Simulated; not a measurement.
# GeN+ (singlet): the correlation ladder at distance Ge1–N2 = 6.618 Å, 6-31G

Aim: climb from Hartree-Fock through coupled cluster and multireference methods for GeN+ (singlet) at one geometry and basis, and see what each rung misses.

Method: 6-31G, core rule «outside noble gas», up to 15 orbitals frozen; program: unnamed code, Gaussian basis.

To be run: UHF; CCSD(T) on RHF; BCCD(T) on RHF; CISD; CCSDT(Q) on RHF; CCSDT(Q) on UHF; CCSDTQ on RHF; CASSCF and MRCISD+Q, 2 electrons in 2 orbitals; CASSCF and NEVPT2, 2 electrons in 2 orbitals; CASSCF and MRCISD+Q, 8 electrons in 8 orbitals; CASSCF and NEVPT4(SD), 8 electrons in 8 orbitals; CASSCF and NEVPT2, 8 electrons in 8 orbitals.

30 further runs of the same task are left out: 6 for a known fault of the program, 22 that didn't finish, 2 set aside as unsound or not needed. Runs told in other sessions of the task aren't counted.

## (1) The geometry

The geometry derives from a PBE0/def2-TZVP stationary point (not a proven minimum). One bond is set to the value named and the two fragments are kept rigid. No spin-orbit coupling is included. The filled d shell of Ge may be among the frozen orbitals whatever the setting's name suggests.

2 atoms, charge 1, spin multiplicity 1.

Atoms are counted from 1 here; the program's logs count them from 0.

No contacts short enough for the rule that draws bonds.

In the tables R marks a restricted determinant and U an unrestricted one; 'pair' is the active space of 2 electrons in 2 orbitals; 'valence' is the active space of 8 electrons in 8 orbitals; energies count from the table's Hartree-Fock row.

## (2) UHF

Contents of in.yaml:

```yaml
crystal:
  periodic: [false, false, false]
  atoms:
    - {symbol: Ge, position_ang: [0.000000, 0.000000, 0.000000]}
    - {symbol: N, position_ang: [0.000000, 0.000000, 6.618000]}
basis:
  gaussian: {orbitals: 6-31G}
total_charge: 1
magnetization: {spin_polarized: true, initial_magnetization: 0}
hamiltonian: {xc: hf}
output: {orbitals: {seedname: orbitals}}
```

The run is started by

```bash
> dft run in.yaml --threads 1 --pin off --events-out ev --progress --plain --max-ram 2393MiB
```

Output, cut to the lines that bear on the results:

```text
Functional definition: HF
  name "HF"
  cite "Fock, Z. Phys. 61, 126 (1930) doi:10.1007/BF01340294"
  parent pbe
[...]
382 factors; integrals over basis functions are off by at most 6.2e-4 eV
[...]
mean field -57933.88593107 eV, -2129.0310389684 hartree, gradient 7.6e-6 eV, S^2 2.000749; 16 other end points of the search recorded, 0 dependent functions left out
reference -57933.88593107 eV, -2129.0310389684 hartree; 19, 19 occupied and 19, 19 virtual orbitals, 382 factors
Total energy: -57933.88593107 eV, -2129.0310389684 hartree
```

Run time: 3.3 s. Hardware: 1 thread of Intel Xeon 6975P-C, shared host.

From the report: ⟨S²⟩ of the determinant 2.001 (pure singlet: 0.00). The determinant of HF (⟨S²⟩ 2.00) is far from a pure spin state, so its energy mixes those of several spin states; that is harmless only where they are near-degenerate.

The unrestricted solution breaks the spin symmetry, so the restricted determinant is unstable here.

## (3) CCSD(T) on RHF

in.yaml: that of step 2 with these lines changed.

```diff
@@ -8,4 +8,3 @@
 total_charge: 1
-magnetization: {spin_polarized: true, initial_magnetization: 0}
-hamiltonian: {xc: hf}
-output: {orbitals: {seedname: orbitals}}
+magnetization: {spin_polarized: false}
+correlation: {method: ccsd_t, electrons: outside_noble_gas}
```

Launched as before.

Output, cut to the lines that bear on the results:

```text
Functional definition: HF
  name "HF"
  cite "Fock, Z. Phys. 61, 126 (1930) doi:10.1007/BF01340294"
  parent pbe
[...]
382 factors; integrals over basis functions are off by at most 6.2e-4 eV
[...]
mean field -57926.47545431 eV, -2128.7587089706 hartree, gradient 2.9e-6 eV, S^2 0.000000; 27 other end points of the search recorded, 0 dependent functions left out; unrestricted orbitals would lower it
[...]
reference -57926.47545431 eV, -2128.7587089706 hartree; 4, 4 occupied and 19, 19 virtual orbitals, 382 factors
second order -8.24694188 eV of doubles, -0.00000000 eV of singles
cycle   1  -3.82851299 eV  change    -1.3e0 eV  update   1.6e-1
[...]
cycle  30  -7.82157406 eV  change    1.6e-7 eV  update   7.1e-7
perturbative correction -1.23924274 eV, -0.0455413306 hartree
WARN: these amplitudes may be one of several solutions (largest doubles amplitude 1.05, level shift 12.97 eV)
Total energy: -57935.53627111 eV, -2129.0916878465 hartree
```

Run time: 7 s. Hardware: 1 thread of Intel Xeon 6975P-C, shared host.

From the report: correlation -9.0608 eV; T1 0.120; largest double amplitude 1.05. The report flags that the cluster equations may have other roots.

## (4) BCCD(T) on RHF

in.yaml: that of step 3 with these lines changed.

```diff
@@ -9,2 +9,2 @@
 magnetization: {spin_polarized: false}
-correlation: {method: ccsd_t, electrons: outside_noble_gas}
+correlation: {method: bccd_t, electrons: outside_noble_gas}
```

The command is unchanged.

Output, cut to the lines that bear on the results:

```text
Functional definition: HF
  name "HF"
  cite "Fock, Z. Phys. 61, 126 (1930) doi:10.1007/BF01340294"
  parent pbe
[...]
382 factors; integrals over basis functions are off by at most 6.2e-4 eV
[...]
mean field -57926.47545431 eV, -2128.7587089706 hartree, gradient 2.9e-6 eV, S^2 0.000000; 27 other end points of the search recorded, 0 dependent functions left out; unrestricted orbitals would lower it
[...]
reference -57926.47545431 eV, -2128.7587089706 hartree; 4, 4 occupied and 19, 19 virtual orbitals, 382 factors
second order -8.24694188 eV of doubles, -0.00000000 eV of singles
cycle   1  -8.06353650 eV  change   -2.4e-1 eV  update   3.1e-1
[...]
cycle  22  -7.84322646 eV  change    5.4e-6 eV  update   1.2e-6
perturbative correction -0.67736526 eV, -0.0248927141 hartree
WARN: these amplitudes may be one of several solutions (largest doubles amplitude 0.96, level shift 12.97 eV)
Total energy: -57934.99604602 eV, -2129.0718349406 hartree
```

Wall time 7.5 s (1 thread of Intel Xeon 6975P-C, shared host).

From the report: correlation -8.5206 eV; largest double amplitude 0.96. The report flags that the cluster equations may have other roots.

## (5) CISD

in.yaml: that of step 4 with these lines changed.

```diff
@@ -8,3 +8,2 @@
 total_charge: 1
-magnetization: {spin_polarized: false}
-correlation: {method: bccd_t, electrons: outside_noble_gas}
+correlation: {active_space: {ras: {orbitals: [4, 0, 19], electrons: 8, max_holes: 2, max_particles: 2}, fixed_orbitals: true}}
```

Launched as before.

Output, cut to the lines that bear on the results:

```text
Functional definition: HF
  name "HF"
  cite "Fock, Z. Phys. 61, 126 (1930) doi:10.1007/BF01340294"
  parent pbe
[...]
382 factors; integrals over basis functions are off by at most 6.2e-4 eV
[...]
mean field -57926.47545431 eV, -2128.7587089706 hartree, gradient 2.9e-6 eV, S^2 0.000000; 22 other end points of the search recorded, 0 dependent functions left out
reference -57926.47545431 eV, -2128.7587089706 hartree; 19, 19 occupied and 19, 19 virtual orbitals, 382 factors
state -57933.01350586 eV, -2128.9989779334 hartree
Total energy: -57933.01350586 eV, -2128.9989779334 hartree
```

It took 2 s on 1 thread of Intel Xeon 6975P-C, shared host.

From the report: 2,343 determinants.

## (6) CCSDT(Q) on RHF

in.yaml: that of step 5 with these lines changed.

```diff
@@ -8,2 +8,3 @@
 total_charge: 1
-correlation: {active_space: {ras: {orbitals: [4, 0, 19], electrons: 8, max_holes: 2, max_particles: 2}, fixed_orbitals: true}}
+magnetization: {spin_polarized: false}
+correlation: {method: ccsdt_q, electrons: outside_noble_gas}
```

Launched as before.

Output, cut to the lines that bear on the results:

```text
Functional definition: HF
  name "HF"
  cite "Fock, Z. Phys. 61, 126 (1930) doi:10.1007/BF01340294"
  parent pbe
[...]
577 factors; integrals over basis functions are off by at most 5.8e-8 eV
[...]
mean field -57926.47547069 eV, -2128.7587095726 hartree, gradient 2.9e-6 eV, S^2 0.000000; 28 other end points of the search recorded, 0 dependent functions left out; unrestricted orbitals would lower it
[...]
second order -8.24710852 eV of doubles, -0.00000000 eV of singles
cycle   1  -3.82859882 eV  change    -1.3e0 eV  update   1.7e-1
[...]
cycle  87  -8.28249850 eV  change   -6.6e-8 eV  update   3.4e-8
perturbative correction -0.17754837 eV, -0.0065247824 hartree
WARN: the results are in doubt because among natural orbitals full CI differs from the method by +0.096 eV
Total energy: -57934.93551757 eV, -2129.0696105608 hartree
In doubt: among natural orbitals full CI differs from the method by +0.096 eV
```

Run time: 14 s. Hardware: 1 thread of Intel Xeon 6975P-C, shared host.

From the report: correlation -8.4600 eV; T1 0.118; largest double amplitude 1.10. The program marks this result as in doubt; its last lines say why.

## (7) CCSDT(Q) on UHF

in.yaml: that of step 6 with these lines changed.

```diff
@@ -8,3 +8,3 @@
 total_charge: 1
-magnetization: {spin_polarized: false}
+magnetization: {spin_polarized: true, initial_magnetization: 0}
 correlation: {method: ccsdt_q, electrons: outside_noble_gas}
```

The command is unchanged.

Output:

```text
Functional definition: HF
  name "HF"
  cite "Fock, Z. Phys. 61, 126 (1930) doi:10.1007/BF01340294"
  parent pbe
  exchange = exact_x
  correlation = 0
577 factors; integrals over basis functions are off by at most 5.8e-8 eV
mean field evaluation 1: about -57915.5814 eV, gradient 2.8e1 eV
mean field evaluation 2: about -57915.6303 eV, gradient 2.7e1 eV
mean field evaluation 4: about -57916.9523 eV, gradient 2.2e1 eV
mean field evaluation 8: about -57918.0704 eV, gradient 1.6e1 eV
mean field evaluation 16: about -57926.4755 eV, gradient 8.4e-4 eV
mean field evaluation 32: about -57933.8835 eV, gradient 1.8e-1 eV
mean field evaluation 64: about -57933.8853 eV, gradient 2.7e-3 eV
mean field evaluation 96: about -57933.8852 eV, gradient 2.5e-3 eV
mean field evaluation 128: about -57933.8865 eV, gradient 2.6e-2 eV
mean field evaluation 160: about -57933.8853 eV, gradient 4.4e-3 eV
mean field evaluation 192: about -57933.8852 eV, gradient 3.3e-3 eV
mean field evaluation 224: about -57931.4304 eV, gradient 3.8e-2 eV
mean field evaluation 256: about -57926.4207 eV, gradient 7.8e-1 eV
mean field evaluation 288: about -57933.5399 eV, gradient 4.7e0 eV
mean field evaluation 320: about -57933.8854 eV, gradient 9.5e-4 eV
mean field evaluation 352: about -57931.0072 eV, gradient 1.9e1 eV
mean field evaluation 384: about -57933.8817 eV, gradient 7.4e-3 eV
mean field evaluation 416: about -57933.8860 eV, gradient 3.6e-3 eV
mean field evaluation 448: about -57933.8859 eV, gradient 3.4e-3 eV
mean field evaluation 480: about -57933.8860 eV, gradient 2.7e-3 eV
mean field evaluation 512: about -57932.3072 eV, gradient 1.3e1 eV
mean field evaluation 544: about -57933.8858 eV, gradient 1.0e-2 eV
mean field evaluation 576: about -57933.8858 eV, gradient 1.0e-2 eV
mean field evaluation 608: about -57933.8718 eV, gradient 1.3e0 eV
mean field evaluation 640: about -57933.8885 eV, gradient 1.6e-2 eV
mean field evaluation 672: about -57933.8854 eV, gradient 1.7e-6 eV
mean field evaluation 704: about -57933.8707 eV, gradient 4.6e-1 eV
mean field evaluation 736: about -57931.9795 eV, gradient 5.1e-1 eV
mean field evaluation 768: about -57932.0186 eV, gradient 3.4e-3 eV
mean field evaluation 800: about -57932.3064 eV, gradient 1.3e1 eV
mean field evaluation 832: about -57931.9229 eV, gradient 2.6e0 eV
mean field evaluation 864: about -57933.8851 eV, gradient 1.2e-2 eV
mean field evaluation 896: about -57933.8854 eV, gradient 4.4e-3 eV
mean field evaluation 928: about -57933.8849 eV, gradient 4.3e-2 eV
mean field evaluation 960: about -57933.8804 eV, gradient 7.8e-1 eV
mean field evaluation 992: about -57933.8859 eV, gradient 9.3e-3 eV
mean field evaluation 1024: about -57933.8854 eV, gradient 2.7e-3 eV
mean field evaluation 1056: about -57932.0227 eV, gradient 2.5e-2 eV
mean field evaluation 1088: about -57931.9838 eV, gradient 5.6e-1 eV
mean field evaluation 1120: about -57931.9773 eV, gradient 6.5e-3 eV
mean field evaluation 1152: about -57931.9759 eV, gradient 2.7e-1 eV
mean field evaluation 1184: about -57932.0229 eV, gradient 1.2e-1 eV
mean field evaluation 1216: about -57931.9984 eV, gradient 6.9e-2 eV
mean field evaluation 1248: about -57931.9762 eV, gradient 2.8e-1 eV
mean field evaluation 1280: about -57931.9773 eV, gradient 1.5e-3 eV
mean field evaluation 1312: about -57931.4015 eV, gradient 7.9e0 eV
mean field evaluation 1344: about -57933.8225 eV, gradient 1.9e0 eV
mean field evaluation 1376: about -57933.8854 eV, gradient 1.1e-3 eV
mean field evaluation 1408: about -57933.8851 eV, gradient 2.8e-2 eV
mean field evaluation 1440: about -57932.0226 eV, gradient 7.2e-2 eV
mean field evaluation 1472: about -57931.9487 eV, gradient 2.0e0 eV
mean field evaluation 1504: about -57931.9994 eV, gradient 9.0e-4 eV
mean field evaluation 1536: about -57931.9984 eV, gradient 7.1e-2 eV
mean field evaluation 1568: about -57931.9091 eV, gradient 1.9e0 eV
mean field evaluation 1600: about -57931.9772 eV, gradient 3.0e-2 eV
mean field evaluation 1632: about -57930.9222 eV, gradient 1.1e1 eV
mean field evaluation 1664: about -57933.8848 eV, gradient 4.7e-1 eV
mean field evaluation 1696: about -57933.8874 eV, gradient 4.8e-1 eV
mean field evaluation 1728: about -57933.8335 eV, gradient 1.8e0 eV
mean field evaluation 1760: about -57933.8860 eV, gradient 3.4e-3 eV
mean field evaluation 1792: about -57933.8854 eV, gradient 2.6e-4 eV
mean field evaluation 1824: about -57933.8823 eV, gradient 4.7e-1 eV
mean field evaluation 1856: about -57932.0186 eV, gradient 4.8e-2 eV
mean field evaluation 1888: about -57931.9979 eV, gradient 2.7e-1 eV
mean field evaluation 1920: about -57931.9698 eV, gradient 1.4e0 eV
mean field evaluation 1952: about -57931.9768 eV, gradient 4.0e-3 eV
mean field evaluation 1984: about -57931.9839 eV, gradient 1.2e0 eV
mean field evaluation 2016: about -57932.0186 eV, gradient 1.5e-4 eV
mean field evaluation 2048: about -57931.9988 eV, gradient 7.0e-4 eV
mean field evaluation 2080: about -57931.9806 eV, gradient 3.4e-3 eV
mean field evaluation 2112: about -57931.9806 eV, gradient 1.4e-4 eV
mean field evaluation 2144: about -57931.9386 eV, gradient 2.4e0 eV
mean field evaluation 2176: about -57933.8851 eV, gradient 1.2e-2 eV
mean field evaluation 2208: about -57933.8844 eV, gradient 2.3e-1 eV
mean field evaluation 2240: about -57933.8851 eV, gradient 3.2e-2 eV
mean field evaluation 2272: about -57932.0227 eV, gradient 3.4e-2 eV
mean field evaluation 2304: about -57931.9985 eV, gradient 1.9e-3 eV
mean field evaluation 2336: about -57931.9753 eV, gradient 3.4e-1 eV
mean field evaluation 2368: about -57931.8998 eV, gradient 3.3e0 eV
mean field evaluation 2400: about -57931.9768 eV, gradient 6.2e-3 eV
mean field evaluation 2432: about -57931.9377 eV, gradient 1.9e0 eV
mean field evaluation 2464: about -57932.0186 eV, gradient 4.9e-2 eV
mean field evaluation 2496: about -57931.9806 eV, gradient 5.5e-3 eV
mean field evaluation 2528: about -57931.4149 eV, gradient 5.6e-1 eV
mean field evaluation 2560: about -57931.2267 eV, gradient 9.5e0 eV
mean field evaluation 2592: about -57933.8530 eV, gradient 1.8e0 eV
mean field evaluation 2624: about -57933.7112 eV, gradient 4.8e0 eV
mean field evaluation 2656: about -57933.6647 eV, gradient 4.4e0 eV
mean field evaluation 2688: about -57933.8854 eV, gradient 3.3e-4 eV
mean field evaluation 2720: about -57933.8854 eV, gradient 2.1e-2 eV
mean field evaluation 2752: about -57933.8860 eV, gradient 1.5e-4 eV
mean field evaluation 2784: about -57932.0263 eV, gradient 5.6e-1 eV
mean field evaluation 2816: about -57931.9722 eV, gradient 1.6e0 eV
mean field evaluation 2848: about -57931.9713 eV, gradient 1.6e0 eV
mean field evaluation 2880: about -57931.9994 eV, gradient 2.2e-4 eV
mean field evaluation 2912: about -57932.0227 eV, gradient 3.4e-3 eV
mean field evaluation 2944: about -57931.9985 eV, gradient 1.9e-3 eV
mean field evaluation 2976: about -57931.9994 eV, gradient 1.1e-3 eV
mean field evaluation 3008: about -57931.9772 eV, gradient 5.0e-2 eV
mean field evaluation 3040: about -57932.0690 eV, gradient 1.3e1 eV
mean field evaluation 3072: about -57933.8874 eV, gradient 4.8e-1 eV
mean field evaluation 3104: about -57933.8536 eV, gradient 1.8e0 eV
mean field evaluation 3136: about -57933.8351 eV, gradient 1.8e0 eV
mean field evaluation 3168: about -57933.8856 eV, gradient 2.1e-4 eV
mean field evaluation 3200: about -57933.8854 eV, gradient 1.1e-2 eV
mean field evaluation 3232: about -57933.8854 eV, gradient 1.4e-3 eV
mean field evaluation 3264: about -57933.8824 eV, gradient 4.9e-1 eV
mean field evaluation 3296: about -57932.0212 eV, gradient 3.0e-1 eV
mean field evaluation 3328: about -57931.9708 eV, gradient 1.4e0 eV
mean field evaluation 3360: about -57931.9988 eV, gradient 5.0e-5 eV
mean field evaluation 3392: about -57932.0231 eV, gradient 1.9e-3 eV
mean field evaluation 3424: about -57932.0227 eV, gradient 7.0e-4 eV
mean field evaluation 3456: about -57931.9985 eV, gradient 4.6e-3 eV
mean field evaluation 3488: about -57931.9772 eV, gradient 3.9e-2 eV
mean field evaluation 3520: about -57933.8577 eV, gradient 4.7e-1 eV
mean field -57933.88598150 eV, -2129.0310408218 hartree, gradient 4.0e-10 eV, S^2 2.000749; 40 other end points of the search recorded, 0 dependent functions left out
determinant -57933.88598150 eV, -2129.0310408218 hartree, with singles and doubles -57933.42799431 eV, -2129.0142101030 hartree
determinant -57933.88557142 eV, -2129.0310257518 hartree, with singles and doubles -57933.12099329 eV, -2129.0029280235 hartree
determinant -57933.88542989 eV, -2129.0310205506 hartree, with singles and doubles -57933.11792815 eV, -2129.0028153817 hartree
determinant -57933.88541414 eV, -2129.0310199717 hartree, with singles and doubles -57933.11799215 eV, -2129.0028177339 hartree
determinant -57933.88511784 eV, -2129.0310090830 hartree, with singles and doubles -57933.12034841 eV, -2129.0029043246 hartree
determinant -57932.02311415 eV, -2128.9625817096 hartree, with singles and doubles -57934.52332023 eV, -2129.0544625882 hartree
determinant -57932.02269752 eV, -2128.9625663984 hartree, with singles and doubles -57934.52295975 eV, -2129.0544493409 hartree
determinant -57932.01864337 eV, -2128.9624174114 hartree, with singles and doubles -57934.54527825 eV, -2129.0552695305 hartree
determinant -57931.99938399 eV, -2128.9617096423 hartree, with singles and doubles -57934.53260818 eV, -2129.0548039141 hartree
determinant -57931.99876827 eV, -2128.9616870147 hartree, with singles and doubles -57934.53238827 eV, -2129.0547958326 hartree
determinant -57931.99849075 eV, -2128.9616768163 hartree, with singles and doubles -57934.53204905 eV, -2129.0547833664 hartree
determinant -57931.98058966 eV, -2128.9610189632 hartree, with singles and doubles -57934.51962338 eV, -2129.0543267313 hartree
determinant -57931.97725988 eV, -2128.9608965959 hartree, with singles and doubles -57934.51729215 eV, -2129.0542410603 hartree
determinant -57931.97678327 eV, -2128.9608790808 hartree, with singles and doubles -57934.51704410 eV, -2129.0542319447 hartree
determinant -57931.43039116 eV, -2128.9407995414 hartree, with singles and doubles -57932.39467778 eV, -2128.9762364210 hartree
determinant -57933.88598150 eV, -2129.0310408218 hartree, with singles and doubles -57933.08214707 eV, -2129.0015004513 hartree
determinant -57933.88598150 eV, -2129.0310408218 hartree, with singles and doubles -57934.59311623 eV, -2129.0570275440 hartree
determinant -57932.02311415 eV, -2128.9625817096 hartree, with singles and doubles -57934.58957174 eV, -2129.0568972863 hartree
determinant -57932.02269752 eV, -2128.9625663984 hartree, with singles and doubles -57934.58933780 eV, -2129.0568886892 hartree
determinant -57932.01864337 eV, -2128.9624174114 hartree, with singles and doubles -57934.58683785 eV, -2129.0567968178 hartree
determinant -57931.99938399 eV, -2128.9617096423 hartree, with singles and doubles -57934.57573532 eV, -2129.0563888071 hartree
determinant -57931.99876827 eV, -2128.9616870147 hartree, with singles and doubles -57934.57529625 eV, -2129.0563726716 hartree
determinant -57931.99849075 eV, -2128.9616768163 hartree, with singles and doubles -57934.57524435 eV, -2129.0563707643 hartree
determinant -57931.98058966 eV, -2128.9610189632 hartree, with singles and doubles -57934.56565879 eV, -2129.0560185013 hartree
determinant -57931.97725988 eV, -2128.9608965959 hartree, with singles and doubles -57934.56416612 eV, -2129.0559636470 hartree
determinant -57931.97678327 eV, -2128.9608790808 hartree, with singles and doubles -57934.56393033 eV, -2129.0559549819 hartree
determinant -57933.88557142 eV, -2129.0310257518 hartree, with singles and doubles -57934.59271524 eV, -2129.0570128077 hartree
determinant -57933.88542989 eV, -2129.0310205506 hartree, with singles and doubles -57934.59222953 eV, -2129.0569949582 hartree
determinant -57933.88541414 eV, -2129.0310199717 hartree, with singles and doubles -57934.59217052 eV, -2129.0569927896 hartree
determinant -57933.88511784 eV, -2129.0310090830 hartree, with singles and doubles -57934.59196996 eV, -2129.0569854190 hartree
determinant -57931.43039116 eV, -2128.9407995414 hartree, with singles and doubles -57932.39468717 eV, -2128.9762367661 hartree
determinant -57926.47547069 eV, -2128.7587095726 hartree, with singles and doubles -57932.65788931 eV, -2128.9859092662 hartree
determinant -57926.42696413 eV, -2128.7569269895 hartree, with singles and doubles -57932.63723637 eV, -2128.9851502848 hartree
15 core orbitals not correlated: weight in the atoms' cores, before any rotation towards them, 1.000 or more for the frozen orbitals, at most 0.000 for the correlated occupied ones
[... 1 line left out ...]
second order -1.36477132 eV of doubles, -0.00000000 eV of singles
[... 324 lines left out ...]
the amplitudes didn't converge, or were refused; trying again from the screening CCSD amplitudes
[... 324 lines left out ...]
Error: not converged in 300 cycles: update norm 5.931e-5, energy change -2.730e-9 eV, smallest ratio of the change in the update to the step in singles and doubles: 7.3e-5
```

It took 45 s on 1 thread of Intel Xeon 6975P-C, shared host.

The run did not converge; it gives no energy for the table.

(Part 1 of 2 ends here.)
